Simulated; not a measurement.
# SiAsH5 (singlet): correlated methods under varied settings at a displaced geometry (v2), part 2 of 2

Gaussian basis; the settings change from run to run. Earlier steps stand in the parts before.

**5. CCSD(T) on RHF/STO-3G**

The input, in.yaml:

```yaml
crystal:
  periodic: [false, false, false]
  atoms:
    - {symbol: Si, position_ang: [0.088392, -0.002188, 1.665297]}
    - {symbol: As, position_ang: [-0.009432, 0.006186, -0.688665]}
    - {symbol: H, position_ang: [0.717100, -1.234818, 2.152879]}
    - {symbol: H, position_ang: [0.800207, 1.127073, 2.171093]}
    - {symbol: H, position_ang: [-1.398657, -0.100642, 2.137356]}
    - {symbol: H, position_ang: [-0.871223, -1.177914, -0.852100]}
    - {symbol: H, position_ang: [-1.009300, 0.987465, -0.822040]}
basis:
  gaussian: {orbitals: STO-3G}
magnetization: {spin_polarized: false}
correlation: {method: ccsd_t, electrons: valence}
accuracy: high
output: {forces: true}
```

On the command line:

```
> dft run in.yaml --threads 1 --pin off --events-out ev --progress --plain --max-ram 2393MiB
```

The log of the run, shortened:

```text
Functional definition: HF
  name "HF"
  cite "Fock, Z. Phys. 61, 126 (1930) doi:10.1007/BF01340294"
  parent pbe
[...]
497 factors; integrals over basis functions are off by at most 1.1e-8 eV
[...]
mean field -67968.56784466 eV, -2497.7987975413 hartree, gradient 2.7e-8 eV, S^2 0.000000; 0 other end points of the search recorded, 0 dependent functions left out
14 core orbitals not correlated: weight in the atoms' cores, before any rotation towards them, 1.000 or more for the frozen orbitals, at most 0.000 for the correlated occupied ones
reference -67968.56784466 eV, -2497.7987975413 hartree; 12, 12 occupied and 6, 6 virtual orbitals, 497 factors
second order -1.95112156 eV of doubles, -0.00000000 eV of singles
cycle   1  -2.54387120 eV  change   -5.9e-1 eV  update   6.5e-2
[...]
cycle  18  -2.87000782 eV  change   -1.3e-9 eV  update  4.9e-10
perturbative correction -0.01753215 eV, -0.0006442947 hartree
[...]
Total energy: -67971.45538463 eV, -2497.9049126780 hartree
Atom 0 at     0.088392    -0.002188     1.665297 Å, force    -2.751005    -1.508118    -0.062245 eV/Å
Atom 1 at    -0.009432     0.006186    -0.688665 Å, force     2.491399    -1.044104     0.161824 eV/Å
Atom 2 at     0.717100    -1.234818     2.152879 Å, force    -0.018995     0.433420    -0.223426 eV/Å
Atom 3 at     0.800207     1.127073     2.171093 Å, force     0.093535     0.517503     0.264366 eV/Å
Atom 4 at    -1.398657    -0.100642     2.137356 Å, force     2.235712     0.481773    -0.330826 eV/Å
Atom 5 at    -0.871223    -1.177914    -0.852100 Å, force    -0.413578    -0.012839     0.194965 eV/Å
Atom 6 at    -1.009300     0.987465    -0.822040 Å, force    -1.637068     1.132365    -0.004658 eV/Å
Dipole moment:    -0.163010     0.024881     0.187927 e Å
```

Wall time 1.4 s (1 thread of Arm Neoverse V1, shared host).

From the report: correlation -2.8875 eV; T1 0.004; largest double amplitude 0.06.

**6. CISD/cc-pVDZ**

Changes to in.yaml since step 5:

```diff
@@ -11,6 +11,4 @@
 basis:
-  gaussian: {orbitals: STO-3G}
-magnetization: {spin_polarized: false}
-correlation: {method: ccsd_t, electrons: valence}
+  gaussian: {orbitals: cc-pVDZ}
+correlation: {active_space: {ras: {orbitals: [7, 0, 44], electrons: 14, max_holes: 2, max_particles: 2}, fixed_orbitals: true}}
 accuracy: high
-output: {forces: true}
```

Launched as before.

The log of the run:

```text
Functional definition: HF
  name "HF"
  cite "Fock, Z. Phys. 61, 126 (1930) doi:10.1007/BF01340294"
  parent pbe
  exchange = exact_x
  correlation = 0
1600 factors; integrals over basis functions are off by at most 4.5e-9 eV
mean field evaluation 1: about -68734.9012 eV, gradient 1.2e1 eV
mean field evaluation 2: about -68734.9138 eV, gradient 1.2e1 eV
mean field evaluation 4: about -68735.7838 eV, gradient 7.9e-1 eV
mean field evaluation 8: about -68735.7876 eV, gradient 6.0e-4 eV
mean field -68735.78755413 eV, -2525.9936018242 hartree, gradient 3.3e-8 eV, S^2 0.000000; 0 other end points of the search recorded, 0 dependent functions left out
reference -68735.78755413 eV, -2525.9936018242 hartree; 26, 26 occupied and 44, 44 virtual orbitals, 1600 factors
state -68742.33371146 eV, -2526.2341686687 hartree
Total energy: -68742.33371146 eV, -2526.2341686687 hartree
```

It took 7 s on 1 thread of Arm Neoverse V1, shared host.

From the report: 135,213 determinants.

**7. CCSD on RHF/cc-pVDZ**

Changes to in.yaml since step 6:

```diff
@@ -12,3 +12,5 @@
   gaussian: {orbitals: cc-pVDZ}
-correlation: {active_space: {ras: {orbitals: [7, 0, 44], electrons: 14, max_holes: 2, max_particles: 2}, fixed_orbitals: true}}
+magnetization: {spin_polarized: false}
+correlation: {method: ccsd, electrons: outside_noble_gas}
 accuracy: high
+scf: {lower_state_search: off}
```

Launched as before.

The log of the run, shortened:

```text
Functional definition: HF
  name "HF"
  cite "Fock, Z. Phys. 61, 126 (1930) doi:10.1007/BF01340294"
  parent pbe
[...]
1600 factors; integrals over basis functions are off by at most 4.5e-9 eV
[...]
mean field -68735.78755413 eV, -2525.9936018242 hartree, gradient 3.3e-8 eV, S^2 0.000000; 0 other end points of the search recorded, 0 dependent functions left out
19 core orbitals not correlated: weight in the atoms' cores, before any rotation towards them, 1.000 or more for the frozen orbitals, at most 0.000 for the correlated occupied ones
reference -68735.78755413 eV, -2525.9936018242 hartree; 7, 7 occupied and 44, 44 virtual orbitals, 1600 factors
second order -5.99055981 eV of doubles, -0.00000000 eV of singles
cycle   1  -6.91594946 eV  change   -9.3e-1 eV  update   7.1e-2
[...]
cycle  19  -7.24665274 eV  change    1.2e-9 eV  update   1.7e-9
Total energy: -68743.03420687 eV, -2526.2599114004 hartree
Checks for a lower state left out: stability, starts, cluster_reference, orbital_swaps, neighbouring_geometries, increment
```

It took 4.8 s on 1 thread of Arm Neoverse V1, shared host.

From the report: correlation -7.2467 eV; T1 0.011; largest double amplitude 0.04.

**8. CCSD on RHF/cc-pVDZ**

Changes to in.yaml since step 7:

```diff
@@ -11,6 +11,4 @@
 basis:
-  gaussian: {orbitals: cc-pVDZ}
+  gaussian: {orbitals: cc-pVDZ, point_charges: [{charge: 1.00, position_ang: [4.132, -0.845, -0.625]}]}
 magnetization: {spin_polarized: false}
 correlation: {method: ccsd, electrons: outside_noble_gas}
-accuracy: high
-scf: {lower_state_search: off}
```

Same command.

The log of the run, shortened:

```text
Functional definition: HF
  name "HF"
  cite "Fock, Z. Phys. 61, 126 (1930) doi:10.1007/BF01340294"
  parent pbe
[...]
725 factors; integrals over basis functions are off by at most 1.1e-3 eV
[...]
mean field -68735.99882532 eV, -2526.0013658971 hartree, gradient 1.7e-6 eV, S^2 0.000000; 0 other end points of the search recorded, 0 dependent functions left out
19 core orbitals not correlated: weight in the atoms' cores, before any rotation towards them, 1.000 or more for the frozen orbitals, at most 0.000 for the correlated occupied ones
reference -68735.99882532 eV, -2526.0013658971 hartree; 7, 7 occupied and 44, 44 virtual orbitals, 725 factors
second order -5.99306163 eV of doubles, -0.00000000 eV of singles
cycle   1  -6.91148404 eV  change   -9.2e-1 eV  update   7.1e-2
[...]
cycle   9  -7.24116406 eV  change    3.2e-6 eV  update   5.0e-6
Total energy: -68743.23998938 eV, -2526.2674737680 hartree
```

Wall time 2.7 s (1 thread of Arm Neoverse V1, shared host).

From the report: correlation -7.2412 eV; T1 0.011; largest double amplitude 0.04.

**9. CCSD on RHF/cc-pVDZ**

Changes to in.yaml since step 8:

```diff
@@ -11,4 +11,5 @@
 basis:
-  gaussian: {orbitals: cc-pVDZ, point_charges: [{charge: 1.00, position_ang: [4.132, -0.845, -0.625]}]}
+  gaussian: {orbitals: cc-pVDZ}
 magnetization: {spin_polarized: false}
 correlation: {method: ccsd, electrons: outside_noble_gas}
+output: {forces: true}
```

Launched as before.

The log of the run, shortened:

```text
Functional definition: HF
  name "HF"
  cite "Fock, Z. Phys. 61, 126 (1930) doi:10.1007/BF01340294"
  parent pbe
[...]
725 factors; integrals over basis functions are off by at most 1.1e-3 eV
[...]
mean field -68735.78744182 eV, -2525.9935976968 hartree, gradient 1.8e-6 eV, S^2 0.000000; 0 other end points of the search recorded, 0 dependent functions left out
19 core orbitals not correlated: weight in the atoms' cores, before any rotation towards them, 1.000 or more for the frozen orbitals, at most 0.000 for the correlated occupied ones
reference -68735.78744182 eV, -2525.9935976968 hartree; 7, 7 occupied and 44, 44 virtual orbitals, 725 factors
second order -5.99050949 eV of doubles, -0.00000000 eV of singles
cycle   1  -6.91596440 eV  change   -9.3e-1 eV  update   7.1e-2
[...]
cycle   9  -7.24667050 eV  change    3.6e-6 eV  update   5.4e-6
[...]
Total energy: -68743.03411232 eV, -2526.2599079256 hartree
Atom 0 at     0.088392    -0.002188     1.665297 Å, force    -2.343867    -1.132083     0.010576 eV/Å
Atom 1 at    -0.009432     0.006186    -0.688665 Å, force     3.250124    -1.038705    -0.451756 eV/Å
Atom 2 at     0.717100    -1.234818     2.152879 Å, force     0.355358    -0.358299     0.032355 eV/Å
Atom 3 at     0.800207     1.127073     2.171093 Å, force     0.502207     1.077444     0.426171 eV/Å
Atom 4 at    -1.398657    -0.100642     2.137356 Å, force     1.086173     0.333680    -0.000503 eV/Å
Atom 5 at    -0.871223    -1.177914    -0.852100 Å, force    -0.735755    -0.708655     0.095858 eV/Å
Atom 6 at    -1.009300     0.987465    -0.822040 Å, force    -2.114240     1.826619    -0.112701 eV/Å
Dipole moment:    -0.068599     0.041392     0.077427 e Å
```

It took 4.8 s on 1 thread of Arm Neoverse V1, shared host.

From the report: correlation -7.2467 eV; T1 0.011; largest double amplitude 0.04.

**10. HF/cc-pVDZ**

Changes to in.yaml since step 9:

```diff
@@ -12,4 +12,4 @@
   gaussian: {orbitals: cc-pVDZ}
-magnetization: {spin_polarized: false}
-correlation: {method: ccsd, electrons: outside_noble_gas}
-output: {forces: true}
+magnetization: {spin_polarized: true, initial_magnetization: 0}
+hamiltonian: {xc: hf}
+output: {forces: true, orbitals: {seedname: orbitals}}
```

Launched as before.

The log of the run, shortened:

```text
Functional definition: HF
  name "HF"
  cite "Fock, Z. Phys. 61, 126 (1930) doi:10.1007/BF01340294"
  parent pbe
[...]
725 factors; integrals over basis functions are off by at most 1.1e-3 eV
[...]
mean field -68735.78744182 eV, -2525.9935976968 hartree, gradient 1.8e-5 eV, S^2 0.000000; 0 other end points of the search recorded, 0 dependent functions left out
[...]
reference -68735.78744182 eV, -2525.9935976968 hartree; 26, 26 occupied and 44, 44 virtual orbitals, 725 factors
Total energy: -68735.78744182 eV, -2525.9935976968 hartree
Atom 0 at     0.088392    -0.002188     1.665297 Å, force    -2.353367    -1.216042     0.088501 eV/Å
Atom 1 at    -0.009432     0.006186    -0.688665 Å, force     2.855914    -1.089907    -0.350029 eV/Å
Atom 2 at     0.717100    -1.234818     2.152879 Å, force     0.341931    -0.294348    -0.007733 eV/Å
Atom 3 at     0.800207     1.127073     2.171093 Å, force     0.450716     1.046245     0.399298 eV/Å
Atom 4 at    -1.398657    -0.100642     2.137356 Å, force     1.208455     0.380045    -0.052276 eV/Å
Atom 5 at    -0.871223    -1.177914    -0.852100 Å, force    -0.563089    -0.568180     0.073013 eV/Å
Atom 6 at    -1.009300     0.987465    -0.822040 Å, force    -1.940560     1.742186    -0.150775 eV/Å
Dipole moment:    -0.067554     0.047838     0.109616 e Å
```

Run time: 2.5 s. Hardware: 1 thread of Arm Neoverse V1, shared host.

From the report: ⟨S²⟩ of the determinant 0.000 (pure singlet: 0.00).

**11. The runs in one table**

Where basis and cores are those of an earlier RCCSDT(Q)/cc-pVDZ run (-68743.2480 eV), and the records show the same count of frozen orbitals and kind of state, the miss against it is given; a blank cell means that this couldn't be shown.

```csv
level,correlated,functions,energy (eV),from RCCSDT(Q) (meV),time
CCSD(T) on RHF/STO-3G,outside noble gas,32,-67971.4316,,0.54 s
CCSD(T) on RHF/cc-pVDZ,valence,70,-68743.7360,,3.4 s
"MRCISD+Q(relaxed)(4,3)/STO-3G (mean of several states)",valence,32,-67963.7479,,1.3 s
CCSD(T) on RHF/STO-3G,valence,32,-67971.4554,,1.4 s
CISD/cc-pVDZ,outside noble gas,70,-68742.3337,914.2,7 s
CCSD on RHF/cc-pVDZ,outside noble gas,70,-68743.0342,213.7,4.8 s
CCSD on RHF/cc-pVDZ (beside a point charge),outside noble gas,70,-68743.2400,,2.7 s
CCSD on RHF/cc-pVDZ,outside noble gas,70,-68743.0341,213.8,4.8 s
HF/cc-pVDZ,,70,-68735.7874,7460.5,2.5 s
```

**12. Outcome**

What follows sums up all 2 parts.

| quantity | value |
| --- | --- |
| runs | 9 |
| quickest | CCSD(T) on RHF/STO-3G, 0.54 s |
| slowest | CISD/cc-pVDZ, 7 s |

In words: Total energies in different bases, with other cores or another treatment of relativity can't be set against each other. «valence» and «outside noble gas» are the program's key words; the logs give how many orbitals each freezes, and for Ga to Kr the 3d shell needn't follow the word's plain sense. CISD/cc-pVDZ took 13 times as long as CCSD(T) on RHF/STO-3G; the jobs differ in more than the method. Among the correlated runs with a miss given, it spans +214 to +914 meV. Hartree-Fock, CASSCF and CASCI lack dynamic correlation by design.
